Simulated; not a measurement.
# Na3HSe: relaxation and properties

Aim: for Na3HSe, relax cell and atoms.

Method: DFT PBE, scalar-relativistic, plane waves, PAW.

## (1) The system as given

The structure is cubic, space group Pm-3m (No. 221). The conventional cell has a = 4.559 Å, b = 4.559 Å, c = 4.559 Å, α = 90.00°, β = 90.00°, γ = 90.00°. Na (site symmetry 4/mmm) is surrounded by 2 H at 2.28 Å and 8 Na at 3.22 Å and 4 Se at 3.22 Å. H (site symmetry m-3m) is surrounded by 6 Na at 2.28 Å. Se (site symmetry m-3m) is surrounded by 12 Na at 3.22 Å.

Coordinates:

```cif
data_structure
_symmetry_space_group_name_H-M 'P 1'
_symmetry_Int_Tables_number 1
_cell_length_a 4.5590
_cell_length_b 4.5590
_cell_length_c 4.5590
_cell_angle_alpha 90.000
_cell_angle_beta 90.000
_cell_angle_gamma 90.000
_cell_volume 94.76
loop_
_atom_site_label
_atom_site_type_symbol
_atom_site_fract_x
_atom_site_fract_y
_atom_site_fract_z
_atom_site_occupancy
Na1 Na 0.00000 0.50000 0.50000 1
Na2 Na 0.50000 0.00000 0.50000 1
Na3 Na 0.50000 0.50000 0.00000 1
H1 H 0.50000 0.50000 0.50000 1
Se1 Se 0.00000 0.00000 0.00000 1
```

(A quick probe on a coarse mesh, which set the mesh and smearing, is not shown.)

## (3) Relaxing cell and atoms

The input, input.yaml:

```yaml
crystal:
  lattice:
    - [4.55901, 0.0, 0.0]
    - [0.0, 4.55901, 0.0]
    - [0.0, 0.0, 4.55901]
  atoms:
    - { symbol: Na, position: [0.0, 0.5, 0.5] }
    - { symbol: Na, position: [0.5, 0.0, 0.5] }
    - { symbol: Na, position: [0.5, 0.5, 0.0] }
    - { symbol: H, position: [0.5, 0.5, 0.5] }
    - { symbol: Se, position: [0.0, 0.0, 0.0] }
basis:
  ecutwfc: 420
kpoints:
  mp_grid: { grid: [6, 6, 6] }
hamiltonian:
  xc: pbe
scf:
  occupations: { method: gaussian, width: 0.02 }
output:
  forces: true
  stress: true
  eigenvalues: true
  write_density: true
  write_potential: true
  elf: true
  volumetric_format: npy
relax:
  adjacent_minimum: "off"
  f_tol: 0.005
  max_steps: 80
  cell: { stress_tol: 0.05 }
```

The run is started by

```bash
dft run input.yaml --threads 2 --pin off --max-ram 5120MiB --backend cpu --events-out ev --progress --plain --runs-dir out
```

Q: Predict the outcome of this session. Wanted: relaxed cell; volume; formation energy.

As calculated:

| quantity | value |
| --- | --- |
| relaxed cell | a = 4.550 Å, b = 4.550 Å, c = 4.550 Å, α = 90.00°, β = 90.00°, γ = 90.00° |
| space group (0.01 Å) | Pm-3m (No. 221) |
| volume | 18.84 Å³/atom |
| formation energy (elements from runs with the same settings, not shown) | -0.69 eV/atom |

In words: The cell shrank by 0.6 % in volume on relaxing. A measured lattice constant a of Na3HSe is 4.55901 Å (300 K; powder; “Hydride-based antiperovskites with soft anionic sublattices as fast alkali ionic conductors”, 2021, pmc:7794446); the calculated 4.550 Å misses it by -0.2 %. That is the cell relaxed with PBE, without thermal expansion or zero-point motion.

**Sources of the measured values.**

“Hydride-based antiperovskites with soft anionic sublattices as fast alkali ionic conductors”, 2021, pmc:7794446 reports, for a powder of Na3HSe at 300 K: lattice constant a 4.55901 ± 0.00007 Å.

Wall time of the runs with 5 atoms in the input: PBE single point, 0.71 s; PBE cell relaxation, 4.2 s. They ran on 2 threads of Arm Neoverse V2. This isn't a like-for-like benchmark. The hosts were shared with other jobs. The program was a development build.
